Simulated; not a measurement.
# CH7AlOSi: a spread of methods and bases, part 2 of 2

Gaussian basis; the settings change from run to run. The steps go on from the part before.

**8. MP2/def2-TZVPD**

Options: unrestricted orbitals, a grid of angular degree 23.

Input file in.yaml:

```yaml
crystal:
  periodic: [false, false, false]
  atoms:
    - {symbol: O, position_ang: [-0.479483, 0.722021, -0.857541]}
    - {symbol: C, position_ang: [-0.614224, 0.798762, 0.604973]}
    - {symbol: Si, position_ang: [0.199273, -0.882598, 1.122043]}
    - {symbol: Al, position_ang: [0.784792, -0.768644, -1.265865]}
    - {symbol: H, position_ang: [-0.600413, 1.568920, -1.298348]}
    - {symbol: H, position_ang: [-0.050706, 1.662260, 0.964638]}
    - {symbol: H, position_ang: [-1.671530, 0.927218, 0.841222]}
    - {symbol: H, position_ang: [-0.868816, -1.766932, 1.670501]}
    - {symbol: H, position_ang: [1.145343, -0.601930, 2.239518]}
    - {symbol: H, position_ang: [2.153737, -0.038853, -1.642449]}
    - {symbol: H, position_ang: [0.067527, -1.677222, -2.358092]}
basis:
  gaussian: {orbitals: def2-TZVPD, final_grid: {core_spheres: 8, valence_spheres: 7, degree: 23}}
magnetization: {spin_polarized: true, initial_magnetization: 0}
hamiltonian: {xc: {name: HF}}
correlation: {method: mp2}
output: {forces: true}
```

On the command line:

```bash
> dft run in.yaml --threads 2 --pin off --events-out ev --progress --plain --max-ram 4352MiB
```

The program printed:

```text
Functional definition: HF
  name "HF"
  cite "Fock, Z. Phys. 61, 126 (1930) doi:10.1007/BF01340294"
  parent pbe
  exchange = exact_x
  correlation = 0
1548 factors; integrals over basis functions are off by at most 8.8e-4 eV
mean field evaluation 1: about -17622.3299 eV, gradient 2.1e1 eV
mean field evaluation 2: about -17622.3353 eV, gradient 2.1e1 eV
mean field evaluation 4: about -17624.8469 eV, gradient 2.9e0 eV
mean field evaluation 8: about -17624.9085 eV, gradient 4.9e-4 eV
mean field -17624.90854693 eV, -647.7034425077 hartree, gradient 1.8e-6 eV, S^2 0.000000; 0 other end points of the search recorded, 0 dependent functions left out
12 core orbitals not correlated: weight in the atoms' cores, before any rotation towards them, 1.000 or more for the frozen orbitals, at most 0.000 for the correlated occupied ones
reference -17624.90854693 eV, -647.7034425077 hartree; 12, 12 occupied and 202, 202 virtual orbitals, 1548 factors
second order -16.57693524 eV of doubles, -0.00000000 eV of singles
the calculation of the forces begins
Total energy: -17641.48548217 eV, -648.3126336414 hartree
Atom 0 at    -0.479483     0.722021    -0.857541 Å, force     0.033214    -0.273929    -0.161822 eV/Å
Atom 1 at    -0.614224     0.798762     0.604973 Å, force    -0.072443     0.099247     0.326432 eV/Å
Atom 2 at     0.199273    -0.882598     1.122043 Å, force     0.008300    -0.146652     0.231764 eV/Å
Atom 3 at     0.784792    -0.768644    -1.265865 Å, force     0.090258    -0.027158    -0.198121 eV/Å
Atom 4 at    -0.600413     1.568920    -1.298348 Å, force    -0.041536     0.263103    -0.118152 eV/Å
Atom 5 at    -0.050706     1.662260     0.964638 Å, force    -0.013281     0.011011    -0.013533 eV/Å
Atom 6 at    -1.671530     0.927218     0.841222 Å, force     0.013265     0.020625    -0.010974 eV/Å
Atom 7 at    -0.868816    -1.766932     1.670501 Å, force     0.076817     0.071246    -0.045844 eV/Å
Atom 8 at     1.145343    -0.601930     2.239518 Å, force    -0.073204    -0.015159    -0.086494 eV/Å
Atom 9 at     2.153737    -0.038853    -1.642449 Å, force    -0.060516    -0.042128     0.020532 eV/Å
Atom 10 at     0.067527    -1.677222    -2.358092 Å, force     0.039125     0.039793     0.056214 eV/Å
Dipole moment:    -0.364084     0.659541     0.140037 e Å
```

Wall time 28 s (2 threads of Arm Neoverse V1, shared host); peak memory 1 GiB.

Largest force 0.349 eV/Å, dipole 3.68 D, ⟨S²⟩ 0.000.

**9. SVWN5/aug-cc-pVTZ**

Options: density fitting with cc-pVTZ-jkfit, relativity set to scalar.

in.yaml, as its differences from that of step 8:

```diff
@@ -15,6 +15,3 @@
 basis:
-  gaussian: {orbitals: def2-TZVPD, final_grid: {core_spheres: 8, valence_spheres: 7, degree: 23}}
-magnetization: {spin_polarized: true, initial_magnetization: 0}
-hamiltonian: {xc: {name: HF}}
-correlation: {method: mp2}
-output: {forces: true}
+  gaussian: {orbitals: aug-cc-pVTZ, fitting: {mean_field: cc-pVTZ-jkfit}}
+hamiltonian: {xc: {name: SVWN5}, pseudopotentials: {relativity: scalar}}
```

The command is unchanged.

The program printed:

```text
Functional definition: SVWN5
  name "SVWN5"
  cite "Dirac, Proc. Camb. Phil. Soc. 26, 376 (1930) doi:10.1017/S0305004100016108"
  cite "Slater, Phys. Rev. 81, 385 (1951) doi:10.1103/PhysRev.81.385"
  cite "Vosko, Wilk & Nusair, Can. J. Phys. 58, 1200 (1980) doi:10.1139/p80-159"
  exchange = slater_x
  correlation = vwn5_c
610 factors; integrals over basis functions are off by at most 7.4e-1 eV
mean field evaluation 1: about -17605.4649 eV, gradient 6.7e1 eV
mean field evaluation 2: about -17577.6564 eV, gradient 1.3e2 eV
mean field evaluation 4: about -17615.1301 eV, gradient 1.3e1 eV
mean field evaluation 8: about -17615.4227 eV, gradient 1.9e-1 eV
mean field evaluation 16: about -17615.4228 eV, gradient 4.5e-5 eV
mean field -17615.42280392 eV, -647.3548478815 hartree, gradient 4.5e-5 eV, S^2 0.000000; 0 other end points of the search recorded, 0 dependent functions left out
reference -17615.42288188 eV, -647.3548507467 hartree; 24, 24 occupied and 329, 329 virtual orbitals, 610 factors
Total energy: -17615.42288188 eV, -647.3548507467 hartree
Relativity: scalar
```

Run time: 4.7 s. Hardware: 2 threads of Arm Neoverse V1, shared host; peak memory 0.6 GiB.

**10. LC-wPBE/def2-TZVPP**

This run has charge +1, multiplicity 2, restricted open-shell orbitals, coordinates scaled by 1.25, high accuracy, the search for lower states set to off.

Input file in.yaml:

```yaml
crystal:
  periodic: [false, false, false]
  atoms:
    - {symbol: O, position_ang: [-0.599354, 0.902526, -1.071926]}
    - {symbol: C, position_ang: [-0.767780, 0.998452, 0.756216]}
    - {symbol: Si, position_ang: [0.249092, -1.103248, 1.402554]}
    - {symbol: Al, position_ang: [0.980990, -0.960804, -1.582331]}
    - {symbol: H, position_ang: [-0.750516, 1.961150, -1.622935]}
    - {symbol: H, position_ang: [-0.063382, 2.077825, 1.205797]}
    - {symbol: H, position_ang: [-2.089413, 1.159023, 1.051528]}
    - {symbol: H, position_ang: [-1.086020, -2.208665, 2.088126]}
    - {symbol: H, position_ang: [1.431678, -0.752413, 2.799398]}
    - {symbol: H, position_ang: [2.692172, -0.048566, -2.053062]}
    - {symbol: H, position_ang: [0.084409, -2.096527, -2.947615]}
basis:
  gaussian: {orbitals: def2-TZVPP}
total_charge: 1
magnetization: {spin_polarized: false, initial_magnetization: 1}
hamiltonian: {xc: {name: LC-wPBE}}
accuracy: high
scf: {lower_state_search: off}
```

The command is unchanged.

The program printed:

```text
Functional definition: LC-wPBE
  name "LC-wPBE"
  cite "Vydrov & Scuseria, J. Chem. Phys. 125, 234109 (2006) doi:10.1063/1.2409292"
  cite "Heyd & Scuseria, J. Chem. Phys. 120, 7274 (2004) doi:10.1063/1.1668634"
  cite "Ernzerhof & Perdew, J. Chem. Phys. 109, 3313 (1998) doi:10.1063/1.476928"
  cite "Perdew, Burke & Ernzerhof, Phys. Rev. Lett. 77, 3865 (1996) doi:10.1103/PhysRevLett.77.3865"
  parent pbe
  parameter omega = 0.4/bohr
  exchange = pbe_x_sr(omega) + exact_x_lr(omega)
  correlation = pbe_c
these checks for a lower state are left out or cut short: stability, starts, cluster_reference, orbital_swaps, neighbouring_geometries, increment
4278 factors; integrals over basis functions are off by at most 2.4e-8 eV
959 factors; integrals over basis functions are off by at most 2.7e-9 eV
mean field evaluation 1: about -17637.1371 eV, gradient 7.7e1 eV
mean field evaluation 2: about -17637.1266 eV, gradient 7.7e1 eV
mean field evaluation 4: about -17646.9491 eV, gradient 3.3e1 eV
mean field evaluation 8: about -17649.5912 eV, gradient 8.4e-1 eV
mean field evaluation 16: about -17649.5925 eV, gradient 4.2e-3 eV
mean field evaluation 32: about -17649.5925 eV, gradient 4.5e-8 eV
mean field -17649.59249930 eV, -648.6105610259 hartree, gradient 4.5e-8 eV, S^2 0.750000; 0 other end points of the search recorded, 0 dependent functions left out
reference -17649.59249930 eV, -648.6105610259 hartree; 24, 23 occupied and 220, 221 virtual orbitals, 4278 factors
Total energy: -17649.59249930 eV, -648.6105610259 hartree
Checks for a lower state left out: stability, starts, cluster_reference, orbital_swaps, neighbouring_geometries, increment
```

Wall time 32 s (2 threads of Arm Neoverse V1, shared host); peak memory 1.3 GiB.

**11. The runs in one table**

```
              level  charge  multiplicity  geometry  functions  energy (eV)   time
 revPBE/aug-cc-pVTZ       1             2   relaxed        353   -17661.888   42 s
revPBE0/aug-cc-pVDZ       0             1    shaken        163   -17695.239  7.5 s
   B3LYP/def2-mTZVP       0             1    shaken        108   -17673.833  3.1 s
    MP2/aug-cc-pVTZ       0             1   relaxed        353   -17642.458   91 s
   CAM-B3LYP/STO-3G       0             1   relaxed         35   -17457.923  0.8 s
   PBE0-DH/def2-SVP       0             1   relaxed         99   -17653.670  5.5 s
     MP2/def2-TZVPD       0             1   relaxed        226   -17641.485   28 s
  SVWN5/aug-cc-pVTZ       0             1   relaxed        353   -17615.423  4.7 s
 LC-wPBE/def2-TZVPP       1             2    scaled        244   -17649.592   32 s
```

**12. Summary of results**

What follows sums up all 2 parts.

```
                                         quantity                    value
                                             runs                        9
                                         quickest  CAM-B3LYP/STO-3G, 0.8 s
                                          slowest    MP2/aug-cc-pVTZ, 91 s
spread of total energies, same state and geometry                 195.7 eV
                  dipole, same state and geometry           3.66 to 3.85 D
```

In words: MP2/aug-cc-pVTZ took 113 times as long as CAM-B3LYP/STO-3G. The jobs differ in tasks and options as well as level. Total energies at one charge and spin differ by 196 eV between levels, so only differences within one level mean anything. Some of these runs are scalar-relativistic and others not, which shifts the totals of all-electron atoms past neon by eV; core potentials, where a basis has them, take the core out of the total altogether. At the PBE0-D4/def2-TZVP geometry and in the same state, runs without warnings or point charges leave forces up to 0.48 eV/Å (PBE0-DH/def2-SVP), against 4.4 eV/Å where the atoms were moved. At that geometry and state the dipole changes by 5 % between the lowest and highest value.
